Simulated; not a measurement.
# CH₃AlO₂: trial inputs and their diagnosis

3 inputs were typed for CH₃AlO₂. Each is run as it stands; the log then has to tell whether the result can be used.

Program: an electronic-structure code, Gaussian basis. Level of theory: the settings change from run to run. These are calculated values, not measurements.

## (1) The molecule

The structure was relaxed beforehand with PBE0-D4 in a triple-zeta def2 set.

SMILES `O=[CH][AlH][OH]`, 7 atoms, charge 0, spin multiplicity 1.

Atoms are counted from 1 here; the program's logs count them from 0.

Bond lengths: O1–C2 1.212 Å, C2–Al3 2.015 Å, C2–H5 1.119 Å, Al3–O4 1.693 Å, Al3–H6 1.579 Å, O4–H7 0.956 Å. Angles: O1–C2–Al3 117.6°, O1–C2–H5 118.2°, Al3–C2–H5 124.2°, C2–Al3–O4 115.7°, C2–Al3–H6 121.1°, O4–Al3–H6 123.2°, Al3–O4–H7 125.2°.

## (2) Try 1

Input file in.yaml:

```yaml
crystal:
  periodic: [false, false, false]
  atoms:
    - {symbol: O, position_ang: [-1.091546, -2.126946, 0.443590]}
    - {symbol: C, position_ang: [-0.740079, -1.373473, 0.151000]}
    - {symbol: Al, position_ang: [0.184571, 0.486620, 0.242795]}
    - {symbol: O, position_ang: [0.526444, 1.670667, -0.938697]}
    - {symbol: H, position_ang: [-1.028647, -1.721549, -1.207421]}
    - {symbol: H, position_ang: [0.822351, 0.573656, 2.111877]}
    - {symbol: H, position_ang: [1.044802, 2.524400, -0.850402]}
basis:
  gaussian: {orbitals: "6-31G*"}
total_charge: 1
magnetization: {spin_polarized: true, initial_magnetization: 1}
hamiltonian: {xc: {name: HF}}
correlation: {method: ccsd}
accuracy: high
scf: {lower_state_search: light}
charge: 1
```

On the command line:

```sh
$ dft run in.yaml --threads 2 --pin off --events-out ev --progress --plain --max-ram 4352MiB
```

The program printed:

```text
Error: YAML parse error: error: line 19 column 1: unknown field `charge`, expected one of crystal, accuracy, basis, kpoints, hamiltonian, magnetization, projection, total_charge, correlation, batch, efield, external_charges, scf, relax, neb, saddle, md, ramp, phonons, dielectric, real_time, elastic, magnetic_configurations, gw, evaluate, workflow, output, checkpoint, execution
  --> <input>:19:1
   |
17 | accuracy: high
18 | scf: {lower_state_search: light}
19 | charge: 1
   | ^ unknown field `charge`, expected one of crystal, accuracy, basis, kpoints, hamiltonian, magnetization, projection, total_charge, correlation, batch, efield, external_charges, scf, relax, neb, saddle, md, ramp, phonons, dielectric, real_time, elastic, magnetic_configurations, gw, evaluate, workflow, output, checkpoint, execution
```

It took 0.05 s on 2 threads of Arm Neoverse V1, shared host.

Diagnosis: Refused before any calculation. The input holds a key that doesn't belong there. It also asks for charge 1 and multiplicity 2, another species or state than the molecule above. Its coordinates are also moved off the relaxed structure. Cure: remove the key, or spell it as the input reference has it, and set charge and spin to those of the species named.

## (3) Try 2

Input file in.yaml:

```yaml
crystal:
  periodic: [false, false, false]
  atoms:
    - {symbol: O, position_ang: [-0.994917, -2.104942, 0.725045]}
    - {symbol: C, position_ang: [-0.719878, -1.259341, -0.097590]}
    - {symbol: Al, position_ang: [0.315163, 0.374523, 0.357426]}
    - {symbol: O, position_ang: [0.679349, 1.405948, -0.859721]}
    - {symbol: H, position_ang: [-1.075729, -1.510150, -1.215817]}
    - {symbol: H, position_ang: [0.764898, 0.655247, 1.883168]}
    - {symbol: H, position_ang: [1.082348, 2.293015, -0.793303]}
basis:
  gaussian: {orbitals: def2-mTZVPP, final_grid: {core_spheres: 20, valence_spheres: 16, degree: 47}}
hamiltonian: {xc: {name: PBE0}, dispersion: rvv10}
output: {forces: true}
```

The command is unchanged.

The program printed:

```text
Error: inconsistent input (hamiltonian.dispersion, hamiltonian.xc): `dispersion: rvv10` has no transferable b for PBE exchange — Sabatini et al. (2013) fitted b=6.3 to rPW86, and the PBE refits of Peng & Perdew (2017) are task-dependent (b=6.6 S22 / b=10.0 layered). Use `xc: {exchange: rpw86, correlation: pbe}` for the original rVV10 or `xc: r2scan` for the r²SCAN+rVV10 pairing
```

Wall time 0.05 s (2 threads of Arm Neoverse V1, shared host).

What is wrong: The program refused the input. The dispersion term doesn't go with the functional. Its coordinates are also moved off the relaxed structure. To mend it, leave the dispersion key out, or pick one that has parameters for this functional.

## (4) Try 3

Input file in.yaml:

```yaml
crystal:
  periodic: [false, false, false]
  atoms:
    - {symbol: O, position_ang: [-0.993689, -2.062159, 0.724639]}
    - {symbol: C, position_ang: [-0.719232, -1.270347, -0.150620]}
    - {symbol: Al, position_ang: [0.654111, 1.511199, -0.834039]}
    - {symbol: O, position_ang: [0.654111, 1.461199, -0.884039]}
    - {symbol: H, position_ang: [-1.047465, -1.501660, -1.194594]}
    - {symbol: H, position_ang: [0.735284, 0.635925, 1.872433]}
    - {symbol: H, position_ang: [1.129521, 2.284600, -0.787839]}
basis:
  gaussian: {orbitals: ANO-RCC-VTZP}
hamiltonian: {xc: {name: r2SCANh}, dispersion: d3bj}
```

Same command.

The program printed, cut to the lines that bear on the results:

```text
Warning: the engine holds no damping parameters fitted to this dispersion correction and functional, so the run takes those fitted to r2scanh beside the three-body term, which d3bj leaves out (hamiltonian.dispersion, under Limitations)
Functional definition: r2SCANh
  name "r2SCANh"
  cite "Bursch, Neugebauer, Ehlert & Grimme, J. Chem. Phys. 156, 134105 (2022) doi:10.1063/5.0086040"
  cite "Furness, Kaplan, Ning, Perdew & Sun, J. Phys. Chem. Lett. 11, 8208 (2020) doi:10.1021/acs.jpclett.0c02405"
  cite "Furness, Kaplan, Ning, Perdew & Sun, J. Phys. Chem. Lett. 11, 9248 (2020) doi:10.1021/acs.jpclett.0c03077"
  parent r2scan
[...]
1166 factors; their error is unknown
[...]
a density is far from that of the atoms, so the factors are made again for it
1259 factors; integrals over basis functions are off by at most 9.5e-4 eV
mean field 1791.44362133 eV, 65.8343387998 hartree, gradient 1.8e-5 eV, S^2 0.000000; 0 other end points of the search recorded, 0 dependent functions left out
reference 1791.44359626 eV, 65.8343378786 hartree; 19, 19 occupied and 147, 147 virtual orbitals, 1259 factors
Total energy: 1791.40818563 eV, 65.8330365620 hartree
Relativity: scalar
```

It took 35 s on 2 threads of Arm Neoverse V1, shared host; peak memory 0.43 GiB.

What is wrong: The run converged, but a converged run isn't a right one. One atom was put on top of another. The shortest distance is 0.07 Å (Al3–O4), against 0.96 Å in the relaxed molecule. Its energy is no property of the relaxed molecule. Cure: restore the atom's position.

## (5) How the tries ended

| try | level | ended | cause | time |
| --- | --- | --- | --- | --- |
| 1 | CCSD/6-31G* | refused | the input holds a key that doesn't belong there | 0.05 s |
| 2 | PBE0/def2-mTZVPP | refused | the dispersion term doesn't go with the functional | 0.05 s |
| 3 | r2SCANh/ANO-RCC-VTZP | converged | one atom was put on top of another | 35 s |

2 refused, 1 converged. A refusal costs next to no computing time. The dangerous case is the input that converges on a wrong geometry, charge, spin, basis or grid: often only a look at the input shows it.
